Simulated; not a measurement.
# C2H6OSi: a few dozen steps of dynamics

Aim: follow C2H6OSi for 50 steps with a Langevin thermostat (700 K) and see how far bonds stretch and how energy moves between motion and potential.

Computed with an electronic-structure code, Gaussian basis. Level: r2SCAN/6-31G* with D3(BJ) with three-body dispersion.

## Step 1: The geometry

An earlier PBE0-D4 in a triple-zeta def2 set relaxation fixed the geometry.

SMILES `C[SiH2]C=O`, 10 atoms, charge 0, spin multiplicity 1.

Atoms are counted from 1 here; the program's logs count them from 0.

Bond lengths: C1–Si2 1.860 Å, C1–H5 1.092 Å, C1–H6 1.092 Å, C1–H7 1.092 Å, Si2–C3 1.926 Å, Si2–H8 1.490 Å, Si2–H9 1.490 Å, C3–O4 1.206 Å, C3–H10 1.118 Å. Angles: Si2–C1–H5 110.3°, Si2–C1–H6 110.3°, Si2–C1–H7 111.2°, H5–C1–H6 107.9°, H5–C1–H7 108.6°, H6–C1–H7 108.6°, C1–Si2–C3 109.6°, C1–Si2–H8 112.8°, C1–Si2–H9 112.8°, C3–Si2–H8 106.9°, C3–Si2–H9 106.9°, H8–Si2–H9 107.6°, Si2–C3–O4 122.1°, Si2–C3–H10 118.9°, O4–C3–H10 119.0°.

Coordinates:

```
C    -0.93713   -0.56636   -0.93643
Si   -0.30054    0.18777    0.63986
C     1.59255    0.50392    0.48506
O     2.20917    0.22612   -0.51381
H    -0.42510   -1.50925   -1.13888
H    -0.75122    0.10311   -1.77871
H    -2.01010   -0.75936   -0.87597
H    -0.49592   -0.69666    1.82308
H    -0.93471    1.50016    0.94940
H     2.13620    0.95933    1.34931
```

## Step 2: Dynamics

Contents of in.yaml:

```yaml
crystal:
  periodic: [false, false, false]
  atoms:
    - {symbol: C, position_ang: [-0.937126, -0.566359, -0.936431]}
    - {symbol: Si, position_ang: [-0.300540, 0.187770, 0.639859]}
    - {symbol: C, position_ang: [1.592550, 0.503918, 0.485056]}
    - {symbol: O, position_ang: [2.209168, 0.226124, -0.513810]}
    - {symbol: H, position_ang: [-0.425095, -1.509246, -1.138875]}
    - {symbol: H, position_ang: [-0.751221, 0.103114, -1.778708]}
    - {symbol: H, position_ang: [-2.010096, -0.759358, -0.875975]}
    - {symbol: H, position_ang: [-0.495923, -0.696662, 1.823075]}
    - {symbol: H, position_ang: [-0.934715, 1.500164, 0.949398]}
    - {symbol: H, position_ang: [2.136200, 0.959334, 1.349310]}
basis:
  gaussian: {orbitals: "6-31G*"}
hamiltonian: {xc: {name: r2SCAN}, dispersion: d3bjatm}
md: {timestep: 0.5 fs, n_steps: 50, ensemble: nvt_langevin, temperature: 700, initial_velocities: maxwell_boltzmann, friction: 0.01, seed: 659}
```

On the command line:

```console
$ dft run in.yaml --threads 2 --pin off --events-out ev --progress --plain --max-ram 4352MiB
```

Standard output:

```text
Functional definition: r2SCAN
  name "r2SCAN"
  cite "Furness, Kaplan, Ning, Perdew & Sun, J. Phys. Chem. Lett. 11, 8208 (2020) doi:10.1021/acs.jpclett.0c02405"
  cite "Furness, Kaplan, Ning, Perdew & Sun, J. Phys. Chem. Lett. 11, 9248 (2020) doi:10.1021/acs.jpclett.0c03077"
  parent r2scan
  parameter k0 = 0.174
  parameter k1 = 0.065
  parameter a1 = 4.9479
  exchange = r2scan_x(k0 = k0, k1 = k1, a1 = a1)
  correlation = r2scan_c
939 factors; their error is unknown
mean field evaluation 1: about -12085.6117 eV, gradient 5.5e1 eV
mean field evaluation 2: about -12072.1318 eV, gradient 9.5e1 eV
mean field evaluation 4: about -12092.1358 eV, gradient 4.3e0 eV
mean field evaluation 8: about -12092.1870 eV, gradient 8.3e-2 eV
mean field evaluation 16: about -12092.1128 eV, gradient 1.3e-5 eV
mean field -12092.11284038 eV, -444.3769505555 hartree, gradient 1.3e-5 eV, S^2 0.000000; 0 other end points of the search recorded, 0 dependent functions left out
the calculation of the forces begins
reference -12092.11284840 eV, -444.3769508503 hartree; 20, 20 occupied and 56, 56 virtual orbitals, 939 factors
md step     0: t =     0.00 fs  T =   630.0 K  F+E_penalty+E_count = -12092.16459523 eV  E_kin = 0.814338 eV  (26 SCF iters)
these checks for a lower state are left out or cut short: starts, cluster_reference, orbital_swaps, neighbouring_geometries, increment
939 factors; their error is unknown
mean field -12092.10036330 eV, -444.3764920314 hartree, gradient 1.3e-5 eV, S^2 0.000000; 0 other end points of the search recorded, 0 dependent functions left out
the calculation of the forces begins
reference -12092.10037135 eV, -444.3764923270 hartree; 20, 20 occupied and 56, 56 virtual orbitals, 939 factors
md step     1: t =     0.50 fs  T =   642.8 K  F+E_penalty+E_count = -12092.15204583 eV  E_kin = 0.830848 eV  (29 SCF iters)
these checks for a lower state are left out or cut short: starts, cluster_reference, orbital_swaps, neighbouring_geometries, increment
939 factors; their error is unknown
mean field -12092.06854252 eV, -444.3753226393 hartree, gradient 1.3e-5 eV, S^2 0.000000; 0 other end points of the search recorded, 0 dependent functions left out
the calculation of the forces begins
reference -12092.06855059 eV, -444.3753229359 hartree; 20, 20 occupied and 56, 56 virtual orbitals, 939 factors
md step     2: t =     1.00 fs  T =   660.7 K  F+E_penalty+E_count = -12092.12015145 eV  E_kin = 0.854065 eV  (29 SCF iters)
[... from here on, the SCF cycles and remarks between the steps are left out ...]
md step     3: t =     1.50 fs  T =   580.9 K  F+E_penalty+E_count = -12092.07343366 eV  E_kin = 0.750860 eV  (29 SCF iters)
md step     4: t =     2.00 fs  T =   495.0 K  F+E_penalty+E_count = -12092.02111138 eV  E_kin = 0.639843 eV  (30 SCF iters)
md step     5: t =     2.50 fs  T =   473.3 K  F+E_penalty+E_count = -12091.97131808 eV  E_kin = 0.611777 eV  (29 SCF iters)
md step     6: t =     3.00 fs  T =   460.9 K  F+E_penalty+E_count = -12091.93016305 eV  E_kin = 0.595785 eV  (29 SCF iters)
md step     7: t =     3.50 fs  T =   466.0 K  F+E_penalty+E_count = -12091.89934083 eV  E_kin = 0.602351 eV  (29 SCF iters)
md step     8: t =     4.00 fs  T =   471.6 K  F+E_penalty+E_count = -12091.87752631 eV  E_kin = 0.609637 eV  (29 SCF iters)
md step     9: t =     4.50 fs  T =   457.4 K  F+E_penalty+E_count = -12091.86332393 eV  E_kin = 0.591234 eV  (29 SCF iters)
md step    10: t =     5.00 fs  T =   454.5 K  F+E_penalty+E_count = -12091.85649116 eV  E_kin = 0.587478 eV  (29 SCF iters)
md step    11: t =     5.50 fs  T =   461.8 K  F+E_penalty+E_count = -12091.85503222 eV  E_kin = 0.596891 eV  (29 SCF iters)
md step    12: t =     6.00 fs  T =   460.7 K  F+E_penalty+E_count = -12091.85292086 eV  E_kin = 0.595439 eV  (29 SCF iters)
md step    13: t =     6.50 fs  T =   465.1 K  F+E_penalty+E_count = -12091.84863961 eV  E_kin = 0.601210 eV  (30 SCF iters)
md step    14: t =     7.00 fs  T =   433.5 K  F+E_penalty+E_count = -12091.84337615 eV  E_kin = 0.560313 eV  (29 SCF iters)
md step    15: t =     7.50 fs  T =   439.7 K  F+E_penalty+E_count = -12091.83657182 eV  E_kin = 0.568320 eV  (29 SCF iters)
md step    16: t =     8.00 fs  T =   434.6 K  F+E_penalty+E_count = -12091.82841035 eV  E_kin = 0.561800 eV  (29 SCF iters)
md step    17: t =     8.50 fs  T =   432.8 K  F+E_penalty+E_count = -12091.81788361 eV  E_kin = 0.559388 eV  (29 SCF iters)
md step    18: t =     9.00 fs  T =   396.6 K  F+E_penalty+E_count = -12091.80647543 eV  E_kin = 0.512666 eV  (29 SCF iters)
md step    19: t =     9.50 fs  T =   422.2 K  F+E_penalty+E_count = -12091.79543666 eV  E_kin = 0.545732 eV  (29 SCF iters)
md step    20: t =    10.00 fs  T =   436.8 K  F+E_penalty+E_count = -12091.78326925 eV  E_kin = 0.564656 eV  (30 SCF iters)
md step    21: t =    10.50 fs  T =   454.9 K  F+E_penalty+E_count = -12091.77189084 eV  E_kin = 0.588052 eV  (30 SCF iters)
md step    22: t =    11.00 fs  T =   420.1 K  F+E_penalty+E_count = -12091.76235723 eV  E_kin = 0.543067 eV  (30 SCF iters)
md step    23: t =    11.50 fs  T =   424.1 K  F+E_penalty+E_count = -12091.75447960 eV  E_kin = 0.548216 eV  (30 SCF iters)
md step    24: t =    12.00 fs  T =   391.6 K  F+E_penalty+E_count = -12091.74709702 eV  E_kin = 0.506135 eV  (30 SCF iters)
md step    25: t =    12.50 fs  T =   406.1 K  F+E_penalty+E_count = -12091.74289588 eV  E_kin = 0.524894 eV  (30 SCF iters)
md step    26: t =    13.00 fs  T =   420.2 K  F+E_penalty+E_count = -12091.74282313 eV  E_kin = 0.543108 eV  (30 SCF iters)
md step    27: t =    13.50 fs  T =   398.9 K  F+E_penalty+E_count = -12091.74600860 eV  E_kin = 0.515639 eV  (31 SCF iters)
md step    28: t =    14.00 fs  T =   403.8 K  F+E_penalty+E_count = -12091.75127936 eV  E_kin = 0.521994 eV  (30 SCF iters)
md step    29: t =    14.50 fs  T =   410.3 K  F+E_penalty+E_count = -12091.75873472 eV  E_kin = 0.530412 eV  (30 SCF iters)
md step    30: t =    15.00 fs  T =   419.5 K  F+E_penalty+E_count = -12091.76873682 eV  E_kin = 0.542236 eV  (29 SCF iters)
md step    31: t =    15.50 fs  T =   433.6 K  F+E_penalty+E_count = -12091.78029515 eV  E_kin = 0.560436 eV  (30 SCF iters)
md step    32: t =    16.00 fs  T =   432.3 K  F+E_penalty+E_count = -12091.79006770 eV  E_kin = 0.558836 eV  (30 SCF iters)
md step    33: t =    16.50 fs  T =   441.8 K  F+E_penalty+E_count = -12091.79643455 eV  E_kin = 0.571113 eV  (31 SCF iters)
md step    34: t =    17.00 fs  T =   446.7 K  F+E_penalty+E_count = -12091.80065604 eV  E_kin = 0.577386 eV  (30 SCF iters)
md step    35: t =    17.50 fs  T =   442.3 K  F+E_penalty+E_count = -12091.79855690 eV  E_kin = 0.571686 eV  (30 SCF iters)
md step    36: t =    18.00 fs  T =   435.4 K  F+E_penalty+E_count = -12091.78667443 eV  E_kin = 0.562846 eV  (31 SCF iters)
md step    37: t =    18.50 fs  T =   428.9 K  F+E_penalty+E_count = -12091.76593704 eV  E_kin = 0.554346 eV  (29 SCF iters)
md step    38: t =    19.00 fs  T =   405.2 K  F+E_penalty+E_count = -12091.73584810 eV  E_kin = 0.523762 eV  (30 SCF iters)
md step    39: t =    19.50 fs  T =   391.6 K  F+E_penalty+E_count = -12091.70014520 eV  E_kin = 0.506120 eV  (30 SCF iters)
md step    40: t =    20.00 fs  T =   376.9 K  F+E_penalty+E_count = -12091.66584163 eV  E_kin = 0.487165 eV  (30 SCF iters)
md step    41: t =    20.50 fs  T =   374.5 K  F+E_penalty+E_count = -12091.63508798 eV  E_kin = 0.484016 eV  (30 SCF iters)
md step    42: t =    21.00 fs  T =   352.6 K  F+E_penalty+E_count = -12091.61022852 eV  E_kin = 0.455795 eV  (30 SCF iters)
md step    43: t =    21.50 fs  T =   390.4 K  F+E_penalty+E_count = -12091.59596120 eV  E_kin = 0.504591 eV  (29 SCF iters)
md step    44: t =    22.00 fs  T =   426.5 K  F+E_penalty+E_count = -12091.59175467 eV  E_kin = 0.551270 eV  (30 SCF iters)
md step    45: t =    22.50 fs  T =   437.0 K  F+E_penalty+E_count = -12091.59224840 eV  E_kin = 0.564855 eV  (30 SCF iters)
md step    46: t =    23.00 fs  T =   416.6 K  F+E_penalty+E_count = -12091.59314806 eV  E_kin = 0.538494 eV  (30 SCF iters)
md step    47: t =    23.50 fs  T =   436.3 K  F+E_penalty+E_count = -12091.59515554 eV  E_kin = 0.564014 eV  (31 SCF iters)
md step    48: t =    24.00 fs  T =   436.6 K  F+E_penalty+E_count = -12091.59399849 eV  E_kin = 0.564339 eV  (30 SCF iters)
md step    49: t =    24.50 fs  T =   408.5 K  F+E_penalty+E_count = -12091.58943900 eV  E_kin = 0.528062 eV  (30 SCF iters)
these checks for a lower state are left out or cut short: starts, cluster_reference, orbital_swaps, neighbouring_geometries, increment
939 factors; their error is unknown
mean field -12091.53605262 eV, -444.3557539962 hartree, gradient 1.5e-5 eV, S^2 0.000000; 0 other end points of the search recorded, 0 dependent functions left out
the calculation of the forces begins
reference -12091.53606077 eV, -444.3557542959 hartree; 20, 20 occupied and 56, 56 virtual orbitals, 939 factors
939 factors; their error is unknown
mean field evaluation 416: about -12091.6046 eV, gradient 1.6e0 eV
mean field -12091.53605262 eV, -444.3557539962 hartree, gradient 1.6e-5 eV, S^2 0.000000; 1 other end points of the search recorded, 0 dependent functions left out
the calculation of the forces begins
reference -12091.53606077 eV, -444.3557542959 hartree; 20, 20 occupied and 56, 56 virtual orbitals, 939 factors
md step    50: t =    25.00 fs  T =   414.7 K  F+E_penalty+E_count = -12091.58698128 eV  E_kin = 0.535994 eV  (27 SCF iters)
Total energy: -12091.58698944 eV, -444.3576258898 hartree
Atom 0 at    -1.226649    -0.434803    -0.908361 Å, force     1.289460     0.568744    -0.045622 eV/Å
Atom 1 at    -0.295948     0.290862     0.658001 Å, force    -0.840888    -1.613344    -1.789734 eV/Å
Atom 2 at     1.654978     0.474874     0.440862 Å, force    -0.865529     0.088567     2.222517 eV/Å
Atom 3 at     2.358914     0.191514    -0.484114 Å, force     0.456855    -0.103151    -1.110946 eV/Å
Atom 4 at    -0.442404    -1.153663    -1.228417 Å, force    -0.604156    -0.107182    -0.267330 eV/Å
Atom 5 at    -1.249011     0.357317    -1.725008 Å, force    -0.453140    -0.969029     0.871419 eV/Å
Atom 6 at    -2.200317    -0.981785    -0.735242 Å, force     0.981212     0.812668    -0.159670 eV/Å
Atom 7 at    -0.258490    -0.897748     1.589690 Å, force    -0.068079     0.574443     0.290932 eV/Å
Atom 8 at    -1.089058     1.455842     1.034614 Å, force     0.124930     0.597374     0.767849 eV/Å
Atom 9 at     2.114108     0.643964     1.494174 Å, force    -0.020666     0.150909    -0.779415 eV/Å
Dipole moment:    -0.291585     0.101113     0.235432 e Å
```

Wall time 1.9 min (2 threads of Arm Neoverse V2, shared host).

## Step 3: The trajectory

Every 4 steps, with energies from the start:

```csv
time (fs),T (K),potential (meV),Si2–H9 (Å)
0.0,630,0.0,1.490
2.0,495,143.5,1.541
4.0,472,287.1,1.574
6.0,461,311.7,1.568
8.0,435,336.2,1.525
10.0,437,381.3,1.466
12.0,392,417.5,1.422
14.0,404,413.3,1.438
16.0,432,374.5,1.494
18.0,435,377.9,1.555
20.0,377,498.8,1.571
22.0,426,572.8,1.544
24.0,437,570.6,1.485
```

Positions (Å) and forces (eV/Å) at 25.0 fs:

```xyz
10

C    -1.227   -0.435   -0.908    1.289    0.569   -0.046
Si   -0.296    0.291    0.658   -0.841   -1.613   -1.790
C     1.655    0.475    0.441   -0.866    0.089    2.223
O     2.359    0.192   -0.484    0.457   -0.103   -1.111
H    -0.442   -1.154   -1.228   -0.604   -0.107   -0.267
H    -1.249    0.357   -1.725   -0.453   -0.969    0.871
H    -2.200   -0.982   -0.735    0.981    0.813   -0.160
H    -0.258   -0.898    1.590   -0.068    0.574    0.291
H    -1.089    1.456    1.035    0.125    0.597    0.768
H     2.114    0.644    1.494   -0.021    0.151   -0.779
```

## Step 4: Outcome

```
                         quantity                          value
                           length             50 steps of 0.5 fs
temperature, first and last frame                     630, 415 K
         temperature, second half  mean 415 K, from 353 to 447 K
           swing of the potential                        578 meV
                  range of Si2–H9               1.419 to 1.577 Å
```

**Reading.** Si2–H9 swings most, by 0.16 Å; no bond breaks. A run of 25 fs gives no averages.
